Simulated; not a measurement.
# ScAg2: one candidate structure, part 2 of 2

Aim: relax ScAg2 from this start, structure listed in a database for this formula (I4/mmm, No. 139), and see where it ends.

DFT PBE, scalar-relativistic, plane waves, PAW. Earlier steps stand in the parts before.

### 3 The relaxation

input.yaml

```yaml
crystal:
  lattice:
    - [-1.7691292026, 1.7691292026, 4.4632091491]
    - [1.7691292026, -1.7691292026, 4.4632091491]
    - [1.7691292026, 1.7691292026, -4.4632091491]
  atoms:
    - { symbol: Sc, position: [0.0, 0.0, 0.0] }
    - { symbol: Ag, position: [0.66664281, 0.66664281, 0.0] }
    - { symbol: Ag, position: [0.33335719, 0.33335719, 0.0] }
basis:
  ecutwfc: 420
kpoints:
  mp_grid: { grid: [18, 18, 18] }
hamiltonian:
  xc: pbe
scf:
  occupations: { method: gaussian, width: 0.1 }
output:
  forces: true
  stress: true
  eigenvalues: true
relax:
  adjacent_minimum: "off"
  f_tol: 0.01
  max_steps: 80
  cell: { stress_tol: 0.05 }
```

The run is started by

```console
$ dft run input.yaml --threads 1 --pin off --max-ram 2560MiB --backend cpu --events-out ev --progress --plain --runs-dir out
```

Standard output:

```text
Warning: RAYON_NUM_THREADS=1 ignored (pool sized by the plan → 1); use --threads N
basis.fft_grid_basis auto: the FFT boxes are laid along the combinations [[1, 0, 1], [0, 1, 1], [0, 0, 1]] of the cell's own vectors, 3.538, 3.538 and 5.117 Å long. The dense box has 24×24×36 points. Along the cell's own vectors, as sized, it would have 36×36×36, 2.25 times as many. Of the 16 symmetry operations that the crystal satisfies within crystal.symmetry.tolerance (time reversal apart; of a slab, those that keep its plane) the dense box along the cell's own vectors carries 16, and the one as laid loses 12 of those. basis.fft_grid_basis: typed keeps the cell's own vectors: state it where this run's energies or levels are differenced outside the engine with another run's, or held beside a run that keeps those vectors.
Engine: dft, x86_64-unknown-linux-gnu
Pseudopotentials: kind: paw
Pseudopotential: Sc, paw, valence charge 11, recommended cutoff 420 eV (normal), Sc.paw
Pseudopotential: Ag, paw, valence charge 19, recommended cutoff 420 eV (normal), Ag.paw
Functional definition: PBE
  parameter kappa = 0.804
  parameter beta = 0.06672455060314922
  exchange = pbe_x(kappa = kappa, mu = beta*pi^2/3)
  correlation = pbe_c(beta = beta)
Crystal: 3 atoms, lattice volume = 55.876 Å³
Basis set: ecut = 420 eV, 1087 PW (Γ), FFT grids on a1+a3, a2+a3, a3, exchange–correlation on 48×48×72 points (8 copies of the dense FFT grid, shifted against one another)
Bands: 30, of which v1, the nominal top of the filled ones, is band 25 counted from 1 (24 counted from 0)
Symmetry: 16 space group operations
Space group: I4/mmm (ITA 139), of the structure as read, at distance tolerance 3.8e-5 Å
k-points: 480 of 5832
Non-local potential: Sc, projectors of the file, l = 0: 3, l = 1: 2, l = 2: 3, l = 3: 1
Non-local potential: Ag, projectors of the file, l = 0: 3, l = 1: 2, l = 2: 2, l = 3: 1
PAW form: soft (Blöchl's): semilocal exchange-correlation on the pseudo side does not see the compensation charge
PAW one-centre angular grid: Sc, 590 points (default); XC on 64 Gauss nodes
PAW one-centre angular grid: Ag, 590 points (default); XC on 64 Gauss nodes
Initial density: superposition of atomic densities (neutral atoms: chi_scale 0, normalization atom), corrected by the library's trained network
Initial wavefunctions: pseudopotential atomic-orbital guess
Functional: x = pbe(κ = 0.804, μ = 0.2195149727645171), c = pbe(β = 0.06672455060314922)
SCF iter   1: F=—  HF=-17317.855188 eV  |F-HF|=—  |Δ(HF+E_count)|=         —  Δρ=2.19e-3  dr2=2.50e-3  ethr=1.77e-3  ⟨swp⟩=4.0  Hψ=45903  notcnv=0
preconditioner: auto → Kerker (q_TF=auto, 2.669 Å⁻¹)  [metal: Δε(μ)=0.014 eV  Ē_g=6.600 eV  σ=0.100 eV  W_gap=0.08  n_scr=14 (ndim 8)  ℏωp=24.8 eV  f_vac=0.000  D(μ)=1.24/eV (n_scr^D=10)]
SCF iter   2: F=—  HF=-17317.855594 eV  |F-HF|=—  |Δ(HF+E_count)|=   4.06e-4  Δρ=1.13e-3  dr2=5.35e-4  ethr=5.11e-6  ⟨swp⟩=2.4  Hψ=24429  notcnv=0
SCF iter   3: F=—  HF=-17317.855578 eV  |F-HF|=—  |Δ(HF+E_count)|=   1.58e-5  Δρ=2.71e-4  dr2=2.46e-5  ethr=1.09e-6  ⟨swp⟩=2.6  Hψ=20015  notcnv=0
SCF iter   4: F=—  HF=-17317.855586 eV  |F-HF|=—  |Δ(HF+E_count)|=   7.96e-6  Δρ=6.66e-5  dr2=2.30e-6  ethr=5.01e-8  ⟨swp⟩=2.6  Hψ=20742  notcnv=0
SCF iter   5: F=—  HF=-17317.855586 eV  |F-HF|=—  |Δ(HF+E_count)|=   5.61e-9  Δρ=2.66e-5  dr2=3.64e-7  ethr=4.70e-9  ⟨swp⟩=2.1  Hψ=20288  notcnv=0
SCF iter   6: F=-17317.855586 eV  HF=-17317.855586 eV  |F-HF|=9.05e-9  |Δ(HF+E_count)|=   3.26e-8  Δρ=5.91e-6  dr2=2.44e-8  ethr=2.04e-10  ⟨swp⟩=6.9  Hψ=51538  notcnv=0
SCF 1 converged in 6 iterations: F = -17317.855586 eV  dr2 = 2.44e-8
relax step   1: F+E_penalty+E_count = -17317.85558578 eV  Δ(F+E_penalty+E_count) = +0.000e0 eV  max|allowed force component| = 2.402e-2 eV/Å  Δτ_max = 0.0000 Å  P = +1.947 GPa  Ω = 55.876 Å³  (6 SCF iters, dr2 threshold 1.00e-7 eV, accepted)
Crystal: 3 atoms, lattice volume = 58.370 Å³
Basis set: ecut = 420 eV, 1115 PW (Γ), FFT grids on a1+a3, a2+a3, a3, exchange–correlation on 48×48×72 points (8 copies of the dense FFT grid, shifted against one another)
Initial density: handed on by an earlier stage of this run
Initial wavefunctions: those handed on with the density
iter 1 solved again at ethr=1.64e-4 eV; its pass at ethr=3.10e-3 eV (dr2=8.04e-2 eV) is discarded
SCF iter   1: F=—  HF=-17317.871550 eV  |F-HF|=—  |Δ(HF+E_count)|=         —  Δρ=8.35e-3  dr2=8.13e-2  ethr=1.64e-4  ⟨swp⟩=1.0  Hψ=62693  notcnv=0
preconditioner: auto → Kerker (q_TF=auto, 2.650 Å⁻¹)  [metal: Δε(μ)=0.011 eV  Ē_g=6.521 eV  σ=0.100 eV  W_gap=0.06  n_scr=14 (ndim 8)  ℏωp=24.3 eV  f_vac=0.000  D(μ)=1.32/eV (n_scr^D=10)]
SCF iter   2: F=—  HF=-17317.856289 eV  |F-HF|=—  |Δ(HF+E_count)|=   1.53e-2  Δρ=2.67e-3  dr2=8.15e-3  ethr=1.64e-4  ⟨swp⟩=2.4  Hψ=22818  notcnv=0
SCF iter   3: F=—  HF=-17317.854708 eV  |F-HF|=—  |Δ(HF+E_count)|=   1.58e-3  Δρ=1.41e-3  dr2=2.05e-3  ethr=1.66e-5  ⟨swp⟩=1.4  Hψ=14907  notcnv=0
SCF iter   4: F=—  HF=-17317.854244 eV  |F-HF|=—  |Δ(HF+E_count)|=   4.64e-4  Δρ=3.22e-4  dr2=6.57e-5  ethr=4.17e-6  ⟨swp⟩=2.2  Hψ=20572  notcnv=0
SCF iter   5: F=—  HF=-17317.854219 eV  |F-HF|=—  |Δ(HF+E_count)|=   2.54e-5  Δρ=1.12e-4  dr2=1.15e-5  ethr=1.34e-7  ⟨swp⟩=2.3  Hψ=22597  notcnv=0
SCF iter   6: F=—  HF=-17317.854217 eV  |F-HF|=—  |Δ(HF+E_count)|=   1.64e-6  Δρ=3.98e-5  dr2=1.39e-6  ethr=2.34e-8  ⟨swp⟩=2.7  Hψ=22110  notcnv=0
SCF iter   7: F=-17317.854217 eV  HF=-17317.854217 eV  |F-HF|=7.26e-8  |Δ(HF+E_count)|=   1.32e-7  Δρ=1.26e-5  dr2=1.20e-7  ethr=6.12e-10  ⟨swp⟩=5.3  Hψ=55134  notcnv=0
SCF 2 converged in 7 iterations: F = -17317.854217 eV  dr2 = 1.20e-7
relax step   2: F+E_penalty+E_count = -17317.85421678 eV  Δ(F+E_penalty+E_count) = +1.369e-3 eV  max|allowed force component| = 2.140e-3 eV/Å  Δτ_max = 0.0050 Å  P = -1.880 GPa  Ω = 58.370 Å³  energy of the carried Pulay correction = -7.815e-4 eV  (7 SCF iters, dr2 threshold 3.00e-7 eV, rejected (line search))
Crystal: 3 atoms, lattice volume = 57.031 Å³
iter 1 solved again at ethr=4.75e-5 eV; its pass at ethr=3.10e-3 eV (dr2=2.33e-2 eV) is discarded
SCF iter   1: F=—  HF=-17317.867121 eV  |F-HF|=—  |Δ(HF+E_count)|=         —  Δρ=4.51e-3  dr2=2.27e-2  ethr=4.75e-5  ⟨swp⟩=1.0  Hψ=61704  notcnv=0
preconditioner: auto → Kerker (q_TF=auto, 2.660 Å⁻¹)  [metal: Δε(μ)=0.009 eV  Ē_g=6.367 eV  σ=0.100 eV  W_gap=0.05  n_scr=14 (ndim 8)  ℏωp=24.6 eV  f_vac=0.000  D(μ)=1.28/eV (n_scr^D=10)]
SCF iter   2: F=—  HF=-17317.862917 eV  |F-HF|=—  |Δ(HF+E_count)|=   4.20e-3  Δρ=1.39e-3  dr2=1.97e-3  ethr=4.64e-5  ⟨swp⟩=2.4  Hψ=20250  notcnv=0
SCF iter   3: F=—  HF=-17317.862542 eV  |F-HF|=—  |Δ(HF+E_count)|=   3.75e-4  Δρ=7.52e-4  dr2=5.43e-4  ethr=4.01e-6  ⟨swp⟩=1.3  Hψ=14620  notcnv=0
SCF iter   4: F=—  HF=-17317.862418 eV  |F-HF|=—  |Δ(HF+E_count)|=   1.24e-4  Δρ=1.64e-4  dr2=1.68e-5  ethr=1.11e-6  ⟨swp⟩=2.3  Hψ=20864  notcnv=0
SCF iter   5: F=—  HF=-17317.862413 eV  |F-HF|=—  |Δ(HF+E_count)|=   5.51e-6  Δρ=5.87e-5  dr2=2.90e-6  ethr=3.43e-8  ⟨swp⟩=2.2  Hψ=21624  notcnv=0
SCF iter   6: F=—  HF=-17317.862413 eV  |F-HF|=—  |Δ(HF+E_count)|=   4.84e-8  Δρ=2.00e-5  dr2=3.45e-7  ethr=5.92e-9  ⟨swp⟩=2.7  Hψ=22322  notcnv=0
SCF iter   7: F=—  HF=-17317.862413 eV  |F-HF|=—  |Δ(HF+E_count)|=   3.73e-8  Δρ=6.08e-6  dr2=2.62e-8  ethr=7.03e-10  ⟨swp⟩=2.0  Hψ=20102  notcnv=0
SCF iter   8: F=—  HF=-17317.862413 eV  |F-HF|=—  |Δ(HF+E_count)|=   1.38e-9  Δρ=1.06e-6  dr2=6.56e-10  ethr=5.34e-11  ⟨swp⟩=2.1  Hψ=20177  notcnv=0
SCF iter   9: F=-17317.862413 eV  HF=-17317.862413 eV  |F-HF|=3.64e-12  |Δ(HF+E_count)|=  1.93e-10  Δρ=2.40e-7  dr2=2.74e-11  ethr=1.00e-12  ⟨swp⟩=4.0  Hψ=64883  notcnv=0
SCF 3 converged in 9 iterations: F = -17317.862413 eV  dr2 = 2.74e-11
relax step   3: F+E_penalty+E_count = -17317.86241262 eV  Δ(F+E_penalty+E_count) = -6.827e-3 eV  max|allowed force component| = 2.478e-3 eV/Å  Δτ_max = 0.0036 Å  P = +0.055 GPa  Ω = 57.031 Å³  energy of the carried Pulay correction = -3.661e-4 eV  (9 SCF iters, accepted)
Crystal: 3 atoms, lattice volume = 57.069 Å³
iter 1 solved again at ethr=3.61e-8 eV; its pass at ethr=3.10e-3 eV (dr2=1.77e-5 eV) is discarded
SCF iter   1: F=—  HF=-17317.862421 eV  |F-HF|=—  |Δ(HF+E_count)|=         —  Δρ=1.29e-4  dr2=1.94e-5  ethr=3.61e-8  ⟨swp⟩=2.2  Hψ=61463  notcnv=0
preconditioner: auto → Kerker (q_TF=auto, 2.660 Å⁻¹)  [metal: Δε(μ)=0.009 eV  Ē_g=6.460 eV  σ=0.100 eV  W_gap=0.05  n_scr=14 (ndim 8)  ℏωp=24.6 eV  f_vac=0.000  D(μ)=1.28/eV (n_scr^D=10)]
SCF iter   2: F=—  HF=-17317.862422 eV  |F-HF|=—  |Δ(HF+E_count)|=   1.46e-6  Δρ=4.87e-5  dr2=2.72e-6  ethr=3.61e-8  ⟨swp⟩=2.2  Hψ=19895  notcnv=0
SCF iter   3: F=—  HF=-17317.862413 eV  |F-HF|=—  |Δ(HF+E_count)|=   9.32e-6  Δρ=2.26e-5  dr2=6.48e-7  ethr=5.55e-9  ⟨swp⟩=2.0  Hψ=18545  notcnv=0
SCF iter   4: F=—  HF=-17317.862413 eV  |F-HF|=—  |Δ(HF+E_count)|=   1.44e-7  Δρ=6.62e-6  dr2=2.34e-8  ethr=1.32e-9  ⟨swp⟩=2.0  Hψ=20355  notcnv=0
SCF iter   5: F=-17317.862413 eV  HF=-17317.862413 eV  |F-HF|=2.81e-9  |Δ(HF+E_count)|=   5.48e-9  Δρ=2.25e-6  dr2=4.01e-9  ethr=2.74e-11  ⟨swp⟩=4.0  Hψ=45327  notcnv=0
SCF 4 converged in 5 iterations: F = -17317.862413 eV  dr2 = 4.01e-9
relax step   4: F+E_penalty+E_count = -17317.86241263 eV  Δ(F+E_penalty+E_count) = -8.225e-9 eV  max|allowed force component| = 3.736e-4 eV/Å  Δτ_max = 0.0004 Å  P = -0.001 GPa  Ω = 57.069 Å³  energy of the carried Pulay correction = -3.782e-4 eV  (5 SCF iters, dr2 threshold 1.34e-8 eV, accepted)
Initial wavefunctions: pseudopotential atomic-orbital guess (no wavefunctions were taken with the density)
iter 1 solved again at ethr=4.12e-9 eV; its pass at ethr=3.10e-3 eV (dr2=2.02e-6 eV) is discarded
SCF iter   1: F=—  HF=-17317.862778 eV  |F-HF|=—  |Δ(HF+E_count)|=         —  Δρ=5.30e-5  dr2=2.59e-7  ethr=4.12e-9  ⟨swp⟩=3.5  Hψ=87348  notcnv=0
preconditioner: auto → Kerker (q_TF=auto, 2.660 Å⁻¹)  [metal: Δε(μ)=0.009 eV  Ē_g=6.458 eV  σ=0.100 eV  W_gap=0.05  n_scr=14 (ndim 8)  ℏωp=24.6 eV  f_vac=0.000  D(μ)=1.28/eV (n_scr^D=10)]
SCF iter   2: F=—  HF=-17317.862774 eV  |F-HF|=—  |Δ(HF+E_count)|=   3.78e-6  Δρ=2.67e-5  dr2=7.07e-8  ethr=5.28e-10  ⟨swp⟩=2.9  Hψ=30037  notcnv=0
SCF iter   3: F=—  HF=-17317.862775 eV  |F-HF|=—  |Δ(HF+E_count)|=   1.90e-7  Δρ=6.37e-6  dr2=4.82e-9  ethr=1.44e-10  ⟨swp⟩=2.4  Hψ=22889  notcnv=0
SCF iter   4: F=—  HF=-17317.862775 eV  |F-HF|=—  |Δ(HF+E_count)|=   7.12e-9  Δρ=5.44e-7  dr2=1.29e-10  ethr=9.84e-12  ⟨swp⟩=2.6  Hψ=24411  notcnv=0
SCF iter   5: F=—  HF=-17317.862775 eV  |F-HF|=—  |Δ(HF+E_count)|=  6.91e-11  Δρ=2.32e-7  dr2=4.68e-11  ethr=1.00e-12  ⟨swp⟩=5.0  Hψ=57652  notcnv=0
SCF iter   6: F=-17317.862775 eV  HF=-17317.862775 eV  |F-HF|=7.28e-12  |Δ(HF+E_count)|=  3.64e-12  Δρ=7.27e-8  dr2=7.10e-12  ethr=1.00e-12  ⟨swp⟩=5.0  Hψ=57565  notcnv=0
SCF 5 converged in 6 iterations: F = -17317.862775 eV  dr2 = 7.10e-12
relax step   5: F+E_penalty+E_count = -17317.86277463 eV  Δ(F+E_penalty+E_count) = -3.620e-4 eV  max|allowed force component| = 3.806e-4 eV/Å  Δτ_max = 0.0000 Å  P = -0.006 GPa  Ω = 57.069 Å³  stress off target by 1.43e-2 GPa  SCF on the basis re-selected at this cell (its energy is not comparable with the rows above)  (6 SCF iters)
basis re-selected at this cell: Δ(F+E_penalty+E_count) = -3.620e-4 eV, ΔP = -0.005 GPa vs the last step (what re-selecting the basis moved, of the pressure what is left beyond the Pulay correction that the steps carried, after the strain that the cell walked since its last selection, with what the two solves' SCF thresholds leave and, on support functions, any second-order correction that the steps lacked; it is no measure of the basis error at this ecutwfc). This SCF's stress stands 1.43e-2 GPa from its target on what of the cell is left free (relax.cell.stress_tol is 5.00e-2 GPa) and its largest allowed force component is 3.81e-4 eV/Å (relax.f_tol is 1.00e-2 eV/Å): within both
SCF converged after 6 iterations
Free energy (F): -17317.862775 eV
Harris-Foulkes:  -17317.862775 eV  (|F-HF|=7.28e-12)
Internal energy: -17317.856374 eV  (E = F + TS)
E sigma→0 (E₀):  -17317.859574 eV
Entropy (-TS):   -0.006401 eV (-2.134 meV/atom)
Fermi energy:    14.675735 eV
--- Per-component energies (eV) ---
  E_band       = -702.742386
  E_kinetic    = 1314.267393
  E_local      = -5763.466291  (includes V_loc(G=0)·N_el)
  E_nonlocal   = 237.838907
  E_hartree    = 2521.653050
  E_xc         = -475.615180
  E_vxc        = -601.023688  (∫ρ·V_xc dr)
  E_paw        = -8755.856008  (= ΣΔE_a)
  E_vpaw       = -933.665329  (= ΣTr[D̂ρ^β])
  E_aug_tail   = 0.000646  (compensation charges beyond the density's cutoff)
  E_ewald      = -6396.678891
  E_smearing   = -0.006401  (= −TS)
  E_closure    = -0.000000  (closes the sum)
  Σ components = -17317.862775   (vs F -17317.862775, Δ=0.00e0)
--- Forces (eV/Å), atoms counted from 1 ---
  atom   1  Sc     0.00000000     0.00000000     0.00000000
  atom   2  Ag    -0.00000000    -0.00000000     0.00038058
  atom   3  Ag     0.00000000    -0.00000000    -0.00038058
  max |Σ_I F_I| component: 5.55e-17 eV/Å
--- Stress (GPa, compression-positive) ---
       -0.001827       0.000000       0.000000
        0.000000      -0.001827       0.000000
        0.000000       0.000000      -0.014278
  P = ⅓ Tr σ = -0.0060 GPa (-0.060 kbar)
--- Band table (eV; the first three rows and the last of 480) ---
  k-point 0: bands = ["-77.7774", "-77.7668", "-41.2657", "-41.2375", "-41.2375", "-41.2095", "-41.1965", "-41.1965", "-35.3559", "-13.9769", "-13.9285", "-13.9285", "7.5820", "8.9986", "9.3549", "9.4962", "9.6844", "9.9129", "9.9129", "9.9223", "10.0809", "10.0809", "10.7470", "13.8535", "15.3369", "15.9644", "15.9644", "17.1085", "17.3514", "20.0779"]
  k-point 1: bands = ["-77.7772", "-77.7669", "-41.2657", "-41.2379", "-41.2374", "-41.2087", "-41.1977", "-41.1965", "-35.3555", "-13.9764", "-13.9311", "-13.9309", "7.6665", "9.0191", "9.3663", "9.4719", "9.6618", "9.8514", "9.9065", "9.9129", "10.0866", "10.1612", "10.7385", "13.9135", "15.3592", "15.8845", "15.9230", "17.0718", "17.5460", "20.0856"]
  k-point 2: bands = ["-77.7768", "-77.7673", "-41.2658", "-41.2388", "-41.2368", "-41.2066", "-41.2012", "-41.1964", "-35.3543", "-13.9747", "-13.9387", "-13.9378", "7.9097", "9.0789", "9.3719", "9.3979", "9.6598", "9.7541", "9.8759", "9.9143", "10.0866", "10.2838", "10.7332", "14.0766", "15.4297", "15.7432", "15.7961", "16.9463", "18.0038", "20.1170"]
  k-point 479: bands = ["-77.7756", "-77.7686", "-41.2401", "-41.2401", "-41.2391", "-41.2366", "-41.1940", "-41.1940", "-35.3550", "-13.9816", "-13.9279", "-13.9279", "8.7019", "8.7184", "9.0163", "9.5530", "9.5530", "9.6331", "9.9993", "10.2653", "10.4537", "10.4537", "10.5760", "11.2525", "15.3541", "16.6977", "16.7340", "16.7340", "17.1275", "19.6818"]
--- Relaxed structure (4 steps of the walk, 3 accepted, 1 SCFs on fresh bases) ---
  F+E_penalty+E_count = -17317.86277463 eV   max|allowed force component| = 3.806e-4 eV/Å   (the final SCF, on the basis selected at the relaxed cell)
  cell:  # Å, volume = 57.0693 Å³
    - [-1.7832247798760248, 1.7832247798760248, 4.486735198139292]
    - [1.7832247798760248, -1.7832247798760248, 4.486735198139292]
    - [1.7832247798760248, 1.7832247798760248, -4.486735198139292]
  atoms:
    - { symbol: Sc, position: [1.3854931117749125e-35, 2.7985164879209645e-36, 1.3324397117998038e-35] }
    - { symbol: Ag, position: [0.6661966269525222, 0.6661966269525222, -4.313360437470047e-35] }
    - { symbol: Ag, position: [0.33380337304747765, 0.33380337304747765, -3.3234662122733355e-35] }
```

Run time: 96 s. Hardware: 1 thread of Intel Xeon 6975P-C (Granite Rapids), shared host; peak memory 0.86 GiB.

Step by step:

```csv
step,energy from step 1 (eV/cell),largest force component (eV/Å),pressure (GPa),volume (Å³)
1,0.0000,0.0240,1.95,55.88
2,0.0014,0.0021,-1.88,58.37
3,-0.0068,0.0025,0.05,57.03
4,-0.0068,0.0004,0.00,57.07
5,-0.0072,0.0004,-0.01,57.07
```

Step 1 is the start. Step 5 repeats the geometry before it on a plane-wave basis chosen anew for that cell, so its energy need not be comparable with the rows above. Step 2 was tried and not accepted.

Lengths and angles in the start's conventional setting:

|  | before | after | change |
| --- | --- | --- | --- |
| a (Å) | 3.538 | 3.566 | +0.8 % |
| b (Å) | 3.538 | 3.566 | +0.8 % |
| c (Å) | 8.926 | 8.973 | +0.5 % |
| volume (Å³/atom) | 18.63 | 19.02 | +2.1 % |
| shortest distance (Å) | 2.911 | 2.930 | +0.7 % |
| space group (0.01 Å) | I4/mmm | I4/mmm | same |

The run keeps the 16 symmetry operations of the start, so it could not have lowered the symmetry.

### 4 Results

The summary covers parts 1 to 2. Changes of volume or cell count from the first structure of part 1.

Formation energies count from the elements, computed with the same settings in runs not shown here.

| quantity | value |
| --- | --- |
| cell (conventional) | a = 3.566 Å, b = 3.566 Å, c = 8.973 Å, α = 90.00°, β = 90.00°, γ = 90.00° |
| space group | I4/mmm (No. 139) |
| volume | 19.02 Å³/atom |
| gap on the mesh | none (metal) |
| formation energy from the elements | -0.316 eV/atom |

In words: The space group stayed I4/mmm, and from the first guess the volume went from 18.63 to 19.02 Å³/atom. With -0.32 eV/atom it lies under the elements, which doesn't yet make it stable against other compounds of them.
